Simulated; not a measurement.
# Nb3AlC2: further runs on a relaxed guess, part 2 of 3

This session takes a relaxed cell of Nb3AlC2 and sets out to see whether it has a gap, which orbitals make up the states near it and how charge is shared, tighten the relaxation and compute its phonons.

DFT PBE, scalar-relativistic, plane waves, PAW. The steps go on from the part before.

### Step 4. A stricter relaxation, on the response runs' mesh and smearing

File input.yaml:

```yaml
crystal:
  lattice:
    - [3.1238727482, 0.0, 0.0]
    - [-1.5619363741, 2.7053531581, 0.0]
    - [0.0, 0.0, 19.2058066311]
  atoms:
    - { symbol: Al, position: [0.0, 0.0, 0.75] }
    - { symbol: Al, position: [0.0, 0.0, 0.25] }
    - { symbol: Nb, position: [0.6666666667, 0.3333333333, 0.367022975] }
    - { symbol: Nb, position: [0.3333333333, 0.6666666667, 0.867022975] }
    - { symbol: Nb, position: [0.3333333333, 0.6666666667, 0.632977025] }
    - { symbol: Nb, position: [0.6666666667, 0.3333333333, 0.132977025] }
    - { symbol: Nb, position: [0.0, 0.0, 0.5] }
    - { symbol: Nb, position: [0.0, 0.0, 0.0] }
    - { symbol: C, position: [0.3333333333, 0.6666666667, 0.4309750236] }
    - { symbol: C, position: [0.6666666667, 0.3333333333, 0.9309750236] }
    - { symbol: C, position: [0.3333333333, 0.6666666667, 0.0690249764] }
    - { symbol: C, position: [0.6666666667, 0.3333333333, 0.5690249764] }
basis:
  ecutwfc: 420
kpoints:
  mp_grid: { grid: [12, 12, 2] }
hamiltonian:
  xc: pbe
scf:
  occupations: { method: fermi_dirac, width: 0.15 }
output:
  forces: true
  stress: true
  eigenvalues: true
relax:
  adjacent_minimum: "off"
  f_tol: 0.001
  max_steps: 60
  cell: { stress_tol: 0.01 }
```

The run is started by

```console
dft run input.yaml --threads 1 --pin off --max-ram 2560MiB --backend cpu --events-out ev --progress --plain --runs-dir out
```

Standard output:

```text
Warning: RAYON_NUM_THREADS=1 ignored (pool sized by the plan → 1); use --threads N
band count auto-derived: 64 (N_el = 100.0; filled up to band 50; 62 by the electrons, moments and atoms)
Engine: dft, x86_64-unknown-linux-gnu
Pseudopotentials: kind: paw
Pseudopotential: Al, paw, valence charge 3, recommended cutoff 420 eV (normal), Al.paw
Pseudopotential: Nb, paw, valence charge 13, recommended cutoff 420 eV (normal), Nb.paw
Pseudopotential: C, paw, valence charge 4, recommended cutoff 420 eV (normal), C.paw
Functional definition: PBE
  parameter kappa = 0.804
  parameter beta = 0.06672455060314922
  exchange = pbe_x(kappa = kappa, mu = beta*pi^2/3)
  correlation = pbe_c(beta = beta)
Crystal: 12 atoms, lattice volume = 162.312 Å³
Basis set: ecut = 420 eV, 3161 PW (Γ), exchange–correlation on 48×48×270 points (8 copies of the dense FFT grid, shifted against one another)
Bands: 64, of which v1, the nominal top of the filled ones, is band 50 counted from 1 (49 counted from 0)
Symmetry: 24 space group operations
Space group: P63/mmc (ITA 194), of the structure as read, at distance tolerance 5.5e-5 Å
k-points: 38 of 288
Non-local potential: Al, projectors of the file, l = 0: 2, l = 1: 2, l = 2: 1
Non-local potential: Nb, projectors of the file, l = 0: 3, l = 1: 2, l = 2: 2, l = 3: 1
Non-local potential: C, projectors of the file, l = 0: 2, l = 1: 2, l = 2: 1
PAW form: soft (Blöchl's): semilocal exchange-correlation on the pseudo side does not see the compensation charge
PAW one-centre angular grid: Al, 110 points (default); XC on 64 Gauss nodes
PAW one-centre angular grid: Nb, 590 points (default); XC on 64 Gauss nodes
PAW one-centre angular grid: C, 110 points (default); XC on 64 Gauss nodes
Initial density: superposition of atomic densities (neutral atoms: chi_scale 0, normalization atom), corrected by the library's trained network
Initial wavefunctions: pseudopotential atomic-orbital guess
Functional: x = pbe(κ = 0.804, μ = 0.2195149727645171), c = pbe(β = 0.06672455060314922)
SCF iter   1: F=—  HF=-29399.509828 eV  |F-HF|=—  |Δ(HF+E_count)|=         —  Δρ=3.58e-3  dr2=9.05e-2  ethr=1.77e-3  ⟨swp⟩=5.7  Hψ=9595  notcnv=0
preconditioner: auto → Kerker (q_TF=auto, 2.517 Å⁻¹)  [metal: Δε(μ)=0.027 eV  Ē_g=6.738 eV  σ=0.150 eV  W_gap=0.04  n_scr=44 (ndim 8)  ℏωp=21.0 eV  f_vac=0.000  D(μ)=3.44/eV (n_scr^D=10)]
SCF iter   2: F=—  HF=-29399.505452 eV  |F-HF|=—  |Δ(HF+E_count)|=   4.38e-3  Δρ=1.99e-3  dr2=3.57e-2  ethr=9.05e-5  ⟨swp⟩=1.0  Hψ=2813  notcnv=0
SCF iter   3: F=—  HF=-29399.503096 eV  |F-HF|=—  |Δ(HF+E_count)|=   2.36e-3  Δρ=3.11e-4  dr2=1.17e-3  ethr=3.57e-5  ⟨swp⟩=1.1  Hψ=2443  notcnv=0
SCF iter   4: F=—  HF=-29399.502954 eV  |F-HF|=—  |Δ(HF+E_count)|=   1.41e-4  Δρ=1.20e-4  dr2=7.42e-5  ethr=1.17e-6  ⟨swp⟩=2.1  Hψ=3083  notcnv=0
SCF iter   5: F=—  HF=-29399.502828 eV  |F-HF|=—  |Δ(HF+E_count)|=   1.26e-4  Δρ=3.43e-5  dr2=5.03e-6  ethr=7.42e-8  ⟨swp⟩=2.0  Hψ=3138  notcnv=0
SCF iter   6: F=—  HF=-29399.502828 eV  |F-HF|=—  |Δ(HF+E_count)|=   5.48e-7  Δρ=6.64e-6  dr2=1.30e-7  ethr=5.03e-9  ⟨swp⟩=2.0  Hψ=3153  notcnv=0
SCF iter   7: F=-29399.502828 eV  HF=-29399.502828 eV  |F-HF|=5.73e-9  |Δ(HF+E_count)|=   2.05e-8  Δρ=1.38e-6  dr2=7.71e-9  ethr=1.00e-10  ⟨swp⟩=5.3  Hψ=8329  notcnv=0
SCF 1 converged in 7 iterations: F = -29399.502828 eV  dr2 = 7.71e-9
relax step   1: F+E_penalty+E_count = -29399.50282759 eV  Δ(F+E_penalty+E_count) = +0.000e0 eV  max|allowed force component| = 4.652e-2 eV/Å  Δτ_max = 0.0000 Å  P = +0.172 GPa  Ω = 162.312 Å³  (7 SCF iters, dr2 threshold 1.00e-7 eV, accepted)
Crystal: 12 atoms, lattice volume = 162.857 Å³
Basis set: ecut = 420 eV, 3173 PW (Γ), exchange–correlation on 48×48×270 points (8 copies of the dense FFT grid, shifted against one another)
Initial density: handed on by an earlier stage of this run
Initial wavefunctions: those handed on with the density
iter 1 solved again at ethr=1.39e-5 eV; its pass at ethr=3.10e-3 eV (dr2=1.39e-2 eV) is discarded
SCF iter   1: F=—  HF=-29399.502744 eV  |F-HF|=—  |Δ(HF+E_count)|=         —  Δρ=1.08e-3  dr2=1.39e-2  ethr=1.39e-5  ⟨swp⟩=3.0  Hψ=10376  notcnv=0
preconditioner: auto → Kerker (q_TF=auto, 2.515 Å⁻¹)  [metal: Δε(μ)=0.041 eV  Ē_g=6.732 eV  σ=0.150 eV  W_gap=0.07  n_scr=44 (ndim 8)  ℏωp=21.0 eV  f_vac=0.000  D(μ)=3.54/eV (n_scr^D=12)]
SCF iter   2: F=—  HF=-29399.502096 eV  |F-HF|=—  |Δ(HF+E_count)|=   6.48e-4  Δρ=6.25e-4  dr2=6.08e-3  ethr=1.39e-5  ⟨swp⟩=1.0  Hψ=2432  notcnv=0
SCF iter   3: F=—  HF=-29399.501571 eV  |F-HF|=—  |Δ(HF+E_count)|=   5.25e-4  Δρ=1.20e-4  dr2=2.13e-4  ethr=6.08e-6  ⟨swp⟩=1.2  Hψ=2451  notcnv=0
SCF iter   4: F=—  HF=-29399.501413 eV  |F-HF|=—  |Δ(HF+E_count)|=   1.59e-4  Δρ=4.86e-5  dr2=2.17e-5  ethr=2.13e-7  ⟨swp⟩=1.6  Hψ=2548  notcnv=0
SCF iter   5: F=—  HF=-29399.501410 eV  |F-HF|=—  |Δ(HF+E_count)|=   2.91e-6  Δρ=1.98e-5  dr2=1.25e-6  ethr=2.17e-8  ⟨swp⟩=2.0  Hψ=3367  notcnv=0
SCF iter   6: F=-29399.501409 eV  HF=-29399.501410 eV  |F-HF|=5.84e-8  |Δ(HF+E_count)|=   1.56e-7  Δρ=4.23e-6  dr2=7.53e-8  ethr=2.18e-10  ⟨swp⟩=5.5  Hψ=8705  notcnv=0
SCF 2 converged in 6 iterations: F = -29399.501409 eV  dr2 = 7.53e-8
relax step   2: F+E_penalty+E_count = -29399.50140945 eV  Δ(F+E_penalty+E_count) = +1.418e-3 eV  max|allowed force component| = 4.262e-2 eV/Å  Δτ_max = 0.0070 Å  P = -0.275 GPa  Ω = 162.857 Å³  energy of the carried Pulay correction = -5.133e-4 eV  (6 SCF iters, dr2 threshold 2.18e-7 eV, rejected (line search))
Crystal: 12 atoms, lattice volume = 162.575 Å³
iter 1 solved again at ethr=4.82e-6 eV; its pass at ethr=3.10e-3 eV (dr2=4.82e-3 eV) is discarded
SCF iter   1: F=—  HF=-29399.503803 eV  |F-HF|=—  |Δ(HF+E_count)|=         —  Δρ=6.65e-4  dr2=4.82e-3  ethr=4.82e-6  ⟨swp⟩=3.0  Hψ=10183  notcnv=0
preconditioner: auto → Kerker (q_TF=auto, 2.516 Å⁻¹)  [metal: Δε(μ)=0.036 eV  Ē_g=6.737 eV  σ=0.150 eV  W_gap=0.06  n_scr=44 (ndim 8)  ℏωp=21.0 eV  f_vac=0.000  D(μ)=3.49/eV (n_scr^D=12)]
SCF iter   2: F=—  HF=-29399.503577 eV  |F-HF|=—  |Δ(HF+E_count)|=   2.26e-4  Δρ=3.93e-4  dr2=2.10e-3  ethr=4.82e-6  ⟨swp⟩=1.0  Hψ=2432  notcnv=0
SCF iter   3: F=—  HF=-29399.503393 eV  |F-HF|=—  |Δ(HF+E_count)|=   1.84e-4  Δρ=6.34e-5  dr2=5.89e-5  ethr=2.10e-6  ⟨swp⟩=1.1  Hψ=2440  notcnv=0
SCF iter   4: F=—  HF=-29399.503361 eV  |F-HF|=—  |Δ(HF+E_count)|=   3.25e-5  Δρ=2.15e-5  dr2=4.66e-6  ethr=5.89e-8  ⟨swp⟩=1.9  Hψ=2647  notcnv=0
SCF iter   5: F=—  HF=-29399.503266 eV  |F-HF|=—  |Δ(HF+E_count)|=   9.53e-5  Δρ=9.04e-6  dr2=4.02e-7  ethr=4.66e-9  ⟨swp⟩=2.0  Hψ=3189  notcnv=0
SCF iter   6: F=—  HF=-29399.503265 eV  |F-HF|=—  |Δ(HF+E_count)|=   4.41e-8  Δρ=1.91e-6  dr2=1.35e-8  ethr=4.02e-10  ⟨swp⟩=2.0  Hψ=3078  notcnv=0
SCF iter   7: F=—  HF=-29399.503265 eV  |F-HF|=—  |Δ(HF+E_count)|=   2.46e-9  Δρ=3.97e-7  dr2=7.13e-10  ethr=1.35e-11  ⟨swp⟩=2.0  Hψ=3289  notcnv=0
SCF iter   8: F=—  HF=-29399.503265 eV  |F-HF|=—  |Δ(HF+E_count)|=  1.09e-10  Δρ=9.33e-8  dr2=2.23e-11  ethr=1.00e-12  ⟨swp⟩=1.9  Hψ=3231  notcnv=0
SCF iter   9: F=-29399.503265 eV  HF=-29399.503265 eV  |F-HF|=0.00e0  |Δ(HF+E_count)|=    0.00e0  Δρ=1.83e-8  dr2=6.70e-13  ethr=1.00e-12  ⟨swp⟩=5.1  Hψ=9015  notcnv=0
SCF 3 converged in 9 iterations: F = -29399.503265 eV  dr2 = 6.70e-13
relax step   3: F+E_penalty+E_count = -29399.50326545 eV  Δ(F+E_penalty+E_count) = -4.379e-4 eV  max|allowed force component| = 9.519e-3 eV/Å  Δτ_max = 0.0021 Å  P = -0.090 GPa  Ω = 162.575 Å³  energy of the carried Pulay correction = -2.476e-4 eV  (9 SCF iters, accepted)
[... 11 lines left out ...]
relax step   4: F+E_penalty+E_count = -29399.50331678 eV  Δ(F+E_penalty+E_count) = -5.132e-5 eV  max|allowed force component| = 2.344e-2 eV/Å  Δτ_max = 0.0016 Å  P = +0.168 GPa  Ω = 162.439 Å³  energy of the carried Pulay correction = -1.203e-4 eV  (6 SCF iters, dr2 threshold 2.23e-8 eV, rejected (line search))
[... 12 lines left out ...]
relax step   5: F+E_penalty+E_count = -29399.50333536 eV  Δ(F+E_penalty+E_count) = -6.991e-5 eV  max|allowed force component| = 2.524e-4 eV/Å  Δτ_max = 0.0004 Å  P = -0.001 GPa  Ω = 162.524 Å³  energy of the carried Pulay correction = -1.997e-4 eV  (8 SCF iters, accepted)
Initial wavefunctions: pseudopotential atomic-orbital guess (no wavefunctions were taken with the density)
iter 1 solved again at ethr=1.70e-8 eV; its pass at ethr=3.10e-3 eV (dr2=1.70e-5 eV) is discarded
SCF iter   1: F=—  HF=-29399.503631 eV  |F-HF|=—  |Δ(HF+E_count)|=         —  Δρ=1.33e-5  dr2=1.06e-8  ethr=1.70e-8  ⟨swp⟩=3.7  Hψ=16481  notcnv=0
preconditioner: auto → Kerker (q_TF=auto, 2.516 Å⁻¹)  [metal: Δε(μ)=0.035 eV  Ē_g=6.739 eV  σ=0.150 eV  W_gap=0.06  n_scr=44 (ndim 8)  ℏωp=21.0 eV  f_vac=0.000  D(μ)=3.49/eV (n_scr^D=12)]
SCF iter   2: F=—  HF=-29399.503512 eV  |F-HF|=—  |Δ(HF+E_count)|=   1.19e-4  Δρ=6.75e-6  dr2=2.37e-9  ethr=1.06e-11  ⟨swp⟩=2.9  Hψ=4445  notcnv=0
SCF iter   3: F=—  HF=-29399.503512 eV  |F-HF|=—  |Δ(HF+E_count)|=   1.65e-7  Δρ=4.37e-7  dr2=2.03e-11  ethr=2.37e-12  ⟨swp⟩=2.5  Hψ=3289  notcnv=0
iter 4 did not close the SCF: its close was put off for the readings that it lacked (scf_convergence_deferred on its scf_iter line)
SCF iter   4: F=-29399.503512 eV  HF=-29399.503512 eV  |F-HF|=1.82e-11  |Δ(HF+E_count)|=  5.57e-10  Δρ=3.68e-8  dr2=5.30e-13  ethr=1.00e-12  ⟨swp⟩=1.0  Hψ=2432  notcnv=0
iter 5 did not close the SCF: its close was put off for the readings that it lacked (scf_convergence_deferred on its scf_iter line)
SCF iter   5: F=-29399.503512 eV  HF=-29399.503512 eV  |F-HF|=0.00e0  |Δ(HF+E_count)|=  3.64e-12  Δρ=4.79e-9  dr2=2.60e-14  ethr=1.00e-12  ⟨swp⟩=1.0  Hψ=2432  notcnv=0
iter 6 did not close the SCF: its close was put off for the readings that it lacked (scf_convergence_deferred on its scf_iter line)
SCF iter   6: F=-29399.503512 eV  HF=-29399.503512 eV  |F-HF|=0.00e0  |Δ(HF+E_count)|=  3.64e-12  Δρ=1.21e-9  dr2=3.74e-15  ethr=1.00e-12  ⟨swp⟩=1.0  Hψ=2432  notcnv=0
iter 7 did not close the SCF: its close was put off for the readings that it lacked (scf_convergence_deferred on its scf_iter line)
SCF iter   7: F=-29399.503512 eV  HF=-29399.503512 eV  |F-HF|=3.64e-12  |Δ(HF+E_count)|=  3.64e-12  Δρ=5.87e-10  dr2=1.19e-15  ethr=1.00e-12  ⟨swp⟩=1.0  Hψ=2432  notcnv=0
SCF iter   8: F=-29399.503512 eV  HF=-29399.503512 eV  |F-HF|=3.64e-12  |Δ(HF+E_count)|=  3.64e-12  Δρ=1.27e-10  dr2=1.14e-16  ethr=1.00e-12  ⟨swp⟩=2.2  Hψ=5603  notcnv=0
SCF 6 converged in 8 iterations: F = -29399.503512 eV  dr2 = 1.14e-16
relax step   6: F+E_penalty+E_count = -29399.50351179 eV  Δ(F+E_penalty+E_count) = -1.764e-4 eV  max|allowed force component| = 2.538e-4 eV/Å  Δτ_max = 0.0000 Å  P = +0.001 GPa  Ω = 162.524 Å³  stress off target by 7.80e-4 GPa  SCF on the basis re-selected at this cell (its energy is not comparable with the rows above)  (8 SCF iters)
basis re-selected at this cell: Δ(F+E_penalty+E_count) = -1.764e-4 eV, ΔP = +0.001 GPa vs the last step (what re-selecting the basis moved, of the pressure what is left beyond the Pulay correction that the steps carried, after the strain that the cell walked since its last selection, with what the two solves' SCF thresholds leave and, on support functions, any second-order correction that the steps lacked; it is no measure of the basis error at this ecutwfc). This SCF's stress stands 7.80e-4 GPa from its target on what of the cell is left free (relax.cell.stress_tol is 1.00e-2 GPa) and its largest allowed force component is 2.54e-4 eV/Å (relax.f_tol is 1.00e-3 eV/Å): within both
SCF converged after 8 iterations
Free energy (F): -29399.503512 eV
Harris-Foulkes:  -29399.503512 eV  (|F-HF|=3.64e-12)
Internal energy: -29399.234101 eV  (E = F + TS)
E sigma→0 (E₀):  -29399.368807 eV
Entropy (-TS):   -0.269410 eV (-22.451 meV/atom)
Fermi energy:    15.794285 eV
--- Per-component energies (eV) ---
  E_band       = -463.799363
  E_kinetic    = 2770.521611
  E_local      = -7843.955275  (includes V_loc(G=0)·N_el)
  E_nonlocal   = 835.702752
  E_hartree    = 3014.010775
  E_xc         = -1330.721080
  E_vxc        = -1581.795005  (∫ρ·V_xc dr)
  E_paw        = -19766.962608  (= ΣΔE_a)
  E_vpaw       = -672.295056  (= ΣTr[D̂ρ^β])
  E_aug_tail   = 0.000059  (compensation charges beyond the density's cutoff)
  E_ewald      = -7077.830337
  E_smearing   = -0.269410  (= −TS)
  E_closure    = -0.000000  (closes the sum)
  Σ components = -29399.503512   (vs F -29399.503512, Δ=0.00e0)
--- Forces (eV/Å), atoms counted from 1 ---
  atom   1  Al     0.00000000    -0.00000000     0.00000000
  atom   2  Al    -0.00000000     0.00000000    -0.00000000
  atom   3  Nb     0.00000000    -0.00000000     0.00003662
  atom   4  Nb     0.00000000     0.00000000     0.00003662
  atom   5  Nb    -0.00000000     0.00000000    -0.00003662
  atom   6  Nb     0.00000000    -0.00000000    -0.00003662
  atom   7  Nb    -0.00000000    -0.00000000    -0.00000000
  atom   8  Nb    -0.00000000    -0.00000000     0.00000000
  atom   9  C      0.00000000     0.00000000    -0.00025377
  atom  10  C      0.00000000    -0.00000000    -0.00025377
  atom  11  C      0.00000000     0.00000000     0.00025377
  atom  12  C      0.00000000    -0.00000000     0.00025377
  max |Σ_I F_I| component: 2.31e-16 eV/Å
--- Stress (GPa, compression-positive) ---
        0.000780       0.000000      -0.000000
        0.000000       0.000780       0.000000
       -0.000000       0.000000       0.000557
  P = ⅓ Tr σ = 0.0007 GPa (0.007 kbar)
--- Band table (eV; the first three rows and the last of 38) ---
  k-point 0: bands = ["-39.8784", "-39.8784", "-39.3251", "-39.3249", "-39.3213", "-39.3211", "-16.2378", "-16.2367", "-15.6663", "-15.6663", "-15.6663", "-15.6663", "-15.5287", "-15.5218", "-15.3589", "-15.3530", "-15.1058", "-15.1058", "-15.1056", "-15.1056", "-15.1037", "-15.1037", "-15.1036", "-15.1036", "3.0333", "3.0609", "4.6177", "4.6971", "7.6801", "8.0241", "8.8283", "9.3286", "11.1613", "11.2980", "11.2980", "11.2998", "11.2998", "11.5922", "12.9245", "12.9245", "12.9314", "12.9314", "13.3725", "13.9535", "14.2874", "14.6583", "14.9991", "14.9991", "15.0104", "15.0104", "16.4467", "16.4467", "16.4861", "16.4861", "16.6756", "16.6756", "16.7512", "16.7512", "17.4869", "17.5421", "17.7949", "17.7949", "17.8834", "17.8834"]
  k-point 1: bands = ["-39.8784", "-39.8784", "-39.3250", "-39.3250", "-39.3212", "-39.3212", "-16.2372", "-16.2372", "-15.6663", "-15.6663", "-15.6663", "-15.6663", "-15.5253", "-15.5253", "-15.3559", "-15.3559", "-15.1057", "-15.1057", "-15.1057", "-15.1057", "-15.1036", "-15.1036", "-15.1036", "-15.1036", "3.0469", "3.0469", "4.6571", "4.6571", "7.8257", "7.8257", "9.0954", "9.0954", "11.2988", "11.2988", "11.2988", "11.2988", "11.3759", "11.3759", "12.9279", "12.9279", "12.9279", "12.9279", "13.6193", "13.6193", "14.5274", "14.5274", "15.0047", "15.0047", "15.0047", "15.0047", "16.4654", "16.4654", "16.4654", "16.4654", "16.7132", "16.7132", "16.7132", "16.7132", "17.5141", "17.5141", "17.8397", "17.8397", "17.8397", "17.8397"]
  k-point 2: bands = ["-39.8728", "-39.8728", "-39.3198", "-39.3197", "-39.3163", "-39.3161", "-16.2236", "-16.2226", "-15.7277", "-15.7273", "-15.6777", "-15.6777", "-15.5084", "-15.5021", "-15.3593", "-15.3535", "-15.1504", "-15.1501", "-15.1482", "-15.1480", "-15.1161", "-15.1160", "-15.1134", "-15.1132", "3.1615", "3.1867", "4.6421", "4.7077", "7.8203", "8.0830", "9.0146", "9.4513", "10.7565", "11.0865", "11.3671", "11.3689", "11.7001", "11.8220", "12.4156", "12.5922", "12.8851", "12.8914", "13.4707", "13.8950", "14.3246", "14.6748", "14.7177", "14.8906", "15.1515", "15.1656", "15.8235", "16.0658", "16.2512", "16.3102", "16.6780", "16.8704", "16.9393", "17.0253", "17.5620", "17.6442", "17.8116", "17.8964", "18.3162", "18.4292"]
  k-point 37: bands = ["-39.7835", "-39.7835", "-39.2362", "-39.2362", "-39.2361", "-39.2361", "-16.1813", "-16.1813", "-16.1813", "-16.1813", "-16.0034", "-16.0034", "-15.5831", "-15.5831", "-15.5827", "-15.5827", "-15.5451", "-15.5451", "-15.4638", "-15.4638", "-15.3624", "-15.3624", "-15.3584", "-15.3584", "4.8226", "4.8226", "4.8234", "4.8234", "9.9487", "9.9487", "10.6196", "10.6196", "10.7027", "10.7027", "11.2617", "11.2617", "11.6607", "11.6607", "11.6775", "11.6775", "12.5575", "12.5575", "13.1007", "13.1007", "13.8546", "13.8546", "13.9917", "13.9917", "14.7470", "14.7470", "16.7819", "16.7819", "17.1573", "17.1573", "17.4780", "17.4780", "17.6411", "17.6411", "17.8182", "17.8182", "18.5359", "18.5359", "19.0510", "19.0510"]
--- Relaxed structure (5 steps of the walk, 3 accepted, 1 SCFs on fresh bases) ---
  F+E_penalty+E_count = -29399.50351179 eV   max|allowed force component| = 2.538e-4 eV/Å   (the final SCF, on the basis selected at the relaxed cell)
  cell:  # Å, volume = 162.5238 Å³
    - [3.1268780559698817, 0.0, 0.0]
    - [-1.5634390279849408, 2.7079558310060174, 0.0]
    - [0.0, 0.0, 19.193949183448385]
  atoms:
    - { symbol: Al, position: [6.523745604357061e-34, 1.3116929981787697e-33, 0.75] }
    - { symbol: Al, position: [-1.2362487741363349e-33, -1.7257297025883502e-33, 0.25] }
    - { symbol: Nb, position: [0.6666666666666666, 0.3333333333333333, 0.3671560257344918] }
    - { symbol: Nb, position: [0.3333333333333333, 0.6666666666666666, 0.8671560257344918] }
    - { symbol: Nb, position: [0.3333333333333333, 0.6666666666666666, 0.6328439742655081] }
    - { symbol: Nb, position: [0.6666666666666666, 0.3333333333333333, 0.1328439742655081] }
    - { symbol: Nb, position: [2.6394547266119974e-35, -2.3111899619281074e-35, 0.5] }
    - { symbol: Nb, position: [2.853894605754805e-35, -1.8662549959954237e-35, 3.410629009888166e-21] }
    - { symbol: C, position: [0.3333333333333333, 0.6666666666666666, 0.43087379889919575] }
    - { symbol: C, position: [0.6666666666666666, 0.3333333333333333, 0.9308737988991955] }
    - { symbol: C, position: [0.3333333333333333, 0.6666666666666666, 0.06912620110080428] }
    - { symbol: C, position: [0.6666666666666666, 0.3333333333333333, 0.5691262011008044] }
```

Run time: 2.6 min. Hardware: 1 thread of Intel Xeon at 2.70GHz, shared host; peak memory 0.65 GiB.

Step by step:

```csv
step,energy from step 1 (eV/cell),largest force component (eV/Å),pressure (GPa),volume (Å³)
1,0.0000,0.0465,0.17,162.31
2,0.0014,0.0426,-0.27,162.86
3,-0.0004,0.0095,-0.09,162.57
4,-0.0005,0.0234,0.17,162.44
5,-0.0005,0.0003,0.00,162.52
6,-0.0007,0.0003,0.00,162.52
```

Step 1 is the start. Step 6 repeats the geometry before it on a plane-wave basis chosen anew for that cell, so its energy need not be comparable with the rows above. Steps 2, 4 were tried and not accepted.

|  | before | after | change |
| --- | --- | --- | --- |
| a (Å) | 3.124 | 3.127 | +0.1 % |
| b (Å) | 3.124 | 3.127 | +0.1 % |
| c (Å) | 19.206 | 19.194 | -0.1 % |
| volume (Å³/atom) | 13.53 | 13.54 | +0.1 % |
| shortest distance (Å) | 2.182 | 2.181 | -0.1 % |
| space group (0.01 Å) | P6_3/mmc | P6_3/mmc | same |

Forces and stress were held to the start's 24 operations: a distortion of lower symmetry was not tested.

(Continued in part 3 of 3.)
